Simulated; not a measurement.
**F on a Mo(100) slab cut from the Im-3m phase: an adsorbate along a line and in height**

Aim: map the energy of F on a Mo(100) slab cut from the Im-3m phase (4 atoms of substrate and one adsorbate in a 1 × 1 cell) over two coordinates, and find its wells, ridges and stiffness.

The COD entry's cell or inner coordinates are ideal or old and differ from later refinements, so a difference from it is no clean test against experiment.

Program: an electronic-structure code. Level of theory: DFT PBE, scalar-relativistic, plane waves, PAW. These are calculated values, not measurements.

2 further runs of the same task are left out: 2 set aside as unsound or not needed.

## (1) The starting structure

It takes space group Im-3m (No. 229, cubic). The conventional cell has a = 3.160 Å, b = 3.160 Å, c = 3.160 Å, α = 90.00°, β = 90.00°, γ = 90.00°. Around Mo (site symmetry m-3m) lie 8 Mo at 2.74 Å.

As a file:

```cif
data_structure
_symmetry_space_group_name_H-M 'Im-3m'
_symmetry_Int_Tables_number 229
_cell_length_a 3.1605
_cell_length_b 3.1605
_cell_length_c 3.1605
_cell_angle_alpha 90.000
_cell_angle_beta 90.000
_cell_angle_gamma 90.000
_cell_volume 31.57
loop_
_atom_site_label
_atom_site_type_symbol
_atom_site_symmetry_multiplicity
_atom_site_Wyckoff_symbol
_atom_site_fract_x
_atom_site_fract_y
_atom_site_fract_z
_atom_site_occupancy
Mo1 Mo 2 a 0.00000 0.00000 0.00000 1
```

This cell was relaxed beforehand with the same method: volume 15.78 Å³/atom, gap on the mesh none (metal).

## (2) The clean substrate in the cell of the map

A dipole layer in the vacuum cancels the field that periodic copies would set up if the slab's two faces differ.

input.yaml reads:

```yaml
crystal:
  lattice:
    - [3.1604678736, 0.0, 0.0]
    - [0.0, 3.1604678736, 0.0]
    - [0.0, 0.0, 21.5883895098]
  atoms:
    - { symbol: Mo, position: [0.5, 0.5, 0.18528478] }
    - { symbol: Mo, position: [0.0, 0.0, 0.2584831042] }
    - { symbol: Mo, position: [0.5, 0.5, 0.3340309611] }
    - { symbol: Mo, position: [0.0, 0.0, 0.3978244651] }
basis:
  ecutwfc: 420
kpoints:
  mp_grid: { grid: [8, 8, 1] }
hamiltonian:
  xc: pbe
  pseudopotentials: { kind: paw, paw: { folder: soft_1 } }
scf:
  occupations: { method: gaussian, width: 0.1 }
output:
  forces: true
  eigenvalues: true
efield:
  axis: 3
  dipole_correction: true
  ramp_width: 0.04
```

Started as:

```console
> dft run input.yaml --threads 1 --pin off --max-ram 3072MiB --backend cpu --events-out ev --progress --plain --runs-dir out
```

The program printed (excerpt; [...] marks lines left out):

```text
Warning: RAYON_NUM_THREADS=1 ignored (pool sized by the plan → 1); use --threads N
[...]
Pseudopotentials: kind: paw
Pseudopotential: Mo, paw, valence charge 14, recommended cutoff 420 eV (normal), <dir>
Functional definition: PBE
[...]
Crystal: 4 atoms, lattice volume = 215.637 Å³
Basis set: ecut = 420 eV, 4241 PW (Γ), exchange–correlation on 48×48×300 points (8 copies of the dense FFT grid, shifted against one another)
Bands: 34, of which v1, the nominal top of the filled ones, is band 28 counted from 1 (27 counted from 0)
Symmetry: 8 space group operations
Space group: P4mm (ITA 99), of the structure as read, at distance tolerance 6.0e-5 Å
k-points: 15 of 64
[...]
SCF iter   1: F=—  HF=-19824.201107 eV  |F-HF|=—  |Δ(HF+E_count)|=         —  Δρ=6.06e-2  dr2=3.08e1  ethr=3.10e-3  p=-0.000 e·Å  D=-8.06e-8 V/Å  ΔV_dip=0.00 eV  dr2_dipole=1.17e0  V_vac-E_F(+/−)=6.01/6.01 eV  ⟨swp⟩=8.3  Hψ=2601  notcnv=0
[...]
SCF iter  12: F=-19820.025108 eV  HF=-19820.025108 eV  |F-HF|=2.08e-9  |Δ(HF+E_count)|=   5.73e-8  Δρ=1.07e-6  dr2=6.94e-9  ethr=1.79e-10  p=0.002 e·Å  D=1.74e-3 V/Å  ΔV_dip=-0.04 eV  dr2_dipole=3.62e-10  V_vac-E_F(+/−)=3.79/3.83 eV  ⟨swp⟩=11.8  Hψ=2437  notcnv=0
[...]
SCF converged after 12 iterations
Free energy (F): -19820.025108 eV
[...]
E sigma→0 (E₀):  -19820.013105 eV
Entropy (-TS):   -0.024006 eV (-6.001 meV/atom)
Fermi energy:    3.412054 eV
Dipole field:    D = 0.001715 V/Å  (p = 0.002044 e·Å, saw-weighted, corrected)
Work function:   Φ+ = 3.7908 eV   Φ− = 3.8278 eV
Levels:          The Fermi level and band energies are counted from a zero that moves with the ramp; work functions are not
[...]
--- Forces (eV/Å), atoms counted from 1 ---
  atom   1  Mo    -0.00000000     0.00000000     1.74781727
  atom   2  Mo    -0.00000000     0.00000000    -1.78912153
  atom   3  Mo     0.00000000     0.00000000     0.03649622
  atom   4  Mo     0.00000000     0.00000000     0.00479734
[...]
--- Band table (eV; the first three rows and the last of 15) ---
[...]
```

Run time: 3.6 s. Hardware: 1 thread of AMD EPYC 9R45 (Zen 5), shared host; peak memory 0.42 GiB.

This gives work function 3.79 eV (top face), 3.83 eV (bottom face).

## (3) The grid

Atoms count from 1 in the order of the input.

F is moved along a line over the surface and along the normal, above a rigid substrate.

First coordinate, position of F5 along the first surface vector, from above Mo4: 6 values from 0.00 to 2.63 Å, periodic. Second coordinate, height of F5 above the plane of Mo4: 8 values from 0.95 to 3.87 Å.

Nothing else is relaxed. Points are written as (first, second).

Below, 6 of the grid's runs; all are launched alike.

## (4) Grid point (0.53 Å, 1.61 Å)

input.yaml: that of step 2 with these lines changed.

```diff
@@ -10,2 +10,3 @@
     - { symbol: Mo, position: [0.0, 0.0, 0.3978244651] }
+    - { symbol: F, position: [0.1666666667, 0.0, 0.4724015891], spin: 1.0 }
 basis:
@@ -22,2 +23,5 @@
   eigenvalues: true
+  populations: true
+magnetization:
+  spin_polarized: true
 efield:
```

Started as:

```console
> dft run input.yaml --threads 1 --pin off --max-ram 3072MiB --backend cpu --events-out ev --progress --plain --runs-dir out
```

The program printed (excerpt; [...] marks lines left out):

```text
Warning: RAYON_NUM_THREADS=1 ignored (pool sized by the plan → 1); use --threads N
[...]
[... 2 set-up lines as earlier in the session ...]
Pseudopotential: F, paw, valence charge 7, recommended cutoff 420 eV (normal), <dir>
[... 1 set-up line as earlier in the session ...]
[...]
Crystal: 5 atoms, lattice volume = 215.637 Å³
Basis set: ecut = 420 eV, 4241 PW (Γ), exchange–correlation on 48×48×300 points (8 copies of the dense FFT grid, shifted against one another)
Bands: 39, of which v1, the nominal top of the filled ones, is band 32 counted from 1 (31 counted from 0)
Symmetry: 2 space group operations
k-points: 25 of 64 (time reversal used)
[...]
Starting moments: Σ|m| = 1 μB on 1 of 5 sites
[...]
SCF iter   1: F=—  HF=-20631.596225 eV  |F-HF|=—  |Δ(HF+E_count)|=         —  Δρ=4.58e-2 (↑3.48e-2 ↓4.58e-2)  dr2=3.01e1  dr2_m=1.08e0  M=0.021 μB ∫|m|=0.130 μB  β_m=0.31  ethr=3.10e-3  p=0.000 e·Å  D=3.42e-8 V/Å  ΔV_dip=-0.00 eV  dr2_dipole=1.66e0  V_vac-E_F(+/−)=6.01/6.01 eV  ⟨swp⟩=8.7  [...]
WARN: the starting moments were not kept: the SCF closed with an absolute magnetisation of 4.8e-5 μB, where they sum to 1 μB in size (1 site). That is at most 0.1 of that sum. Measured as dr2_m measures the in/out step, that magnetisation stands 2.5e-10 eV from none, at or under the [...]
Free energy (F): -20628.904289 eV
[...]
E sigma→0 (E₀):  -20628.895173 eV
Entropy (-TS):   -0.018232 eV (-3.646 meV/atom)
Fermi energy:    3.294286 eV
Dipole field:    D = -0.065994 V/Å  (p = -0.078644 e·Å, saw-weighted, corrected)
Work function:   Φ+ = 5.2770 eV   Φ− = 3.8523 eV
Levels:          The Fermi level and band energies are counted from a zero that moves with the ramp; work functions are not
[...]
--- Forces (eV/Å), atoms counted from 1 ---
  atom   1  Mo    -0.03326008     0.00000000     1.87855747
  atom   2  Mo     0.10749445     0.00000000    -2.32426500
  atom   3  Mo    -0.32722983     0.00000000    -1.19211564
  atom   4  Mo    -1.62116970     0.00000000    -5.62413384
  atom   5  F      1.87416663     0.00000000     7.26194682
[...]
--- Band table (eV; the first three rows and the last of 50) ---
[...]
--- Löwdin populations: 5 sites ---
  site symbol       q [e]    m [muB]
     0     Mo     14.0109    -0.0000
     1     Mo     13.8686     0.0000
     2     Mo     13.9669     0.0000
     3     Mo     13.5207    -0.0000
     4      F      7.2943    -0.0000
  spilling = 0.005375 (of n_electrons = 63.000000)
```

Run time: 22 s. Hardware: 1 thread of AMD EPYC 9R45 (Zen 5), shared host; peak memory 0.62 GiB.

From the log: work function 5.28 eV (top face), 3.85 eV (bottom face); dipole along +c -0.079 e·Å per cell.

## (5) The run at (0.53 Å, 2.27 Å)

input.yaml: that of step 4 with these lines changed.

```diff
@@ -10,3 +10,3 @@
     - { symbol: Mo, position: [0.0, 0.0, 0.3978244651] }
-    - { symbol: F, position: [0.1666666667, 0.0, 0.4724015891], spin: 1.0 }
+    - { symbol: F, position: [0.1666666667, 0.0, 0.5029735778], spin: 1.0 }
 basis:
```

Started as:

```console
> dft run input.yaml --threads 1 --pin off --max-ram 3072MiB --backend cpu --events-out ev --progress --plain --runs-dir out
```

The program printed (excerpt; [...] marks lines left out):

```text
Warning: RAYON_NUM_THREADS=1 ignored (pool sized by the plan → 1); use --threads N
[...]
[... 4 set-up lines as earlier in the session ...]
[...]
Crystal: 5 atoms, lattice volume = 215.637 Å³
Basis set: ecut = 420 eV, 4241 PW (Γ), exchange–correlation on 48×48×300 points (8 copies of the dense FFT grid, shifted against one another)
Bands: 39, of which v1, the nominal top of the filled ones, is band 32 counted from 1 (31 counted from 0)
[... 1 set-up line as earlier in the session ...]
k-points: 25 of 64 (time reversal used)
[...]
Starting moments: Σ|m| = 1 μB on 1 of 5 sites
[...]
SCF iter   1: F=—  HF=-20631.540435 eV  |F-HF|=—  |Δ(HF+E_count)|=         —  Δρ=5.15e-2 (↑3.34e-2 ↓5.15e-2)  dr2=3.92e1  dr2_m=1.07e0  M=0.012 μB ∫|m|=0.138 μB  β_m=0.30  ethr=3.10e-3  p=-0.000 e·Å  D=-1.89e-8 V/Å  ΔV_dip=0.00 eV  dr2_dipole=1.03e1  V_vac-E_F(+/−)=6.16/6.16 eV  ⟨swp⟩=8.5 [...]
WARN: the starting moments were not kept: the SCF closed with an absolute magnetisation of 2.2e-4 μB, where they sum to 1 μB in size (1 site). That is at most 0.1 of that sum. Measured as dr2_m measures the in/out step, that magnetisation stands 4.1e-9 eV from none, at or under the [...]
Free energy (F): -20628.091397 eV
[...]
E sigma→0 (E₀):  -20628.078526 eV
Entropy (-TS):   -0.025744 eV (-5.149 meV/atom)
Fermi energy:    1.497396 eV
Dipole field:    D = -0.282537 V/Å  (p = -0.336696 e·Å, saw-weighted, corrected)
Work function:   Φ+ = 9.9484 eV   Φ− = 3.8489 eV
Levels:          The Fermi level and band energies are counted from a zero that moves with the ramp; work functions are not
[...]
--- Forces (eV/Å), atoms counted from 1 ---
  atom   1  Mo    -0.00109729     0.00000000     1.84987895
  atom   2  Mo     0.00761645     0.00000000    -2.10346026
  atom   3  Mo    -0.10213973     0.00000000    -0.75063785
  atom   4  Mo     0.74265525     0.00000000     5.07622348
  atom   5  F     -0.64703809     0.00000000    -4.07201557
[...]
--- Band table (eV; the first three rows and the last of 50) ---
[...]
--- Löwdin populations: 5 sites ---
  site symbol       q [e]    m [muB]
     0     Mo     14.0093    -0.0001
     1     Mo     13.8553     0.0000
     2     Mo     13.9119    -0.0000
     3     Mo     13.5347     0.0001
     4      F      7.3663     0.0000
  spilling = 0.005118 (of n_electrons = 63.000000)
```

Wall time 26 s (1 thread of AMD EPYC 9R45 (Zen 5), shared host); peak memory 0.62 GiB.

This gives work function 9.95 eV (top face), 3.85 eV (bottom face); dipole along +c -0.337 e·Å per cell.

(Continued in part 2 of 2.)
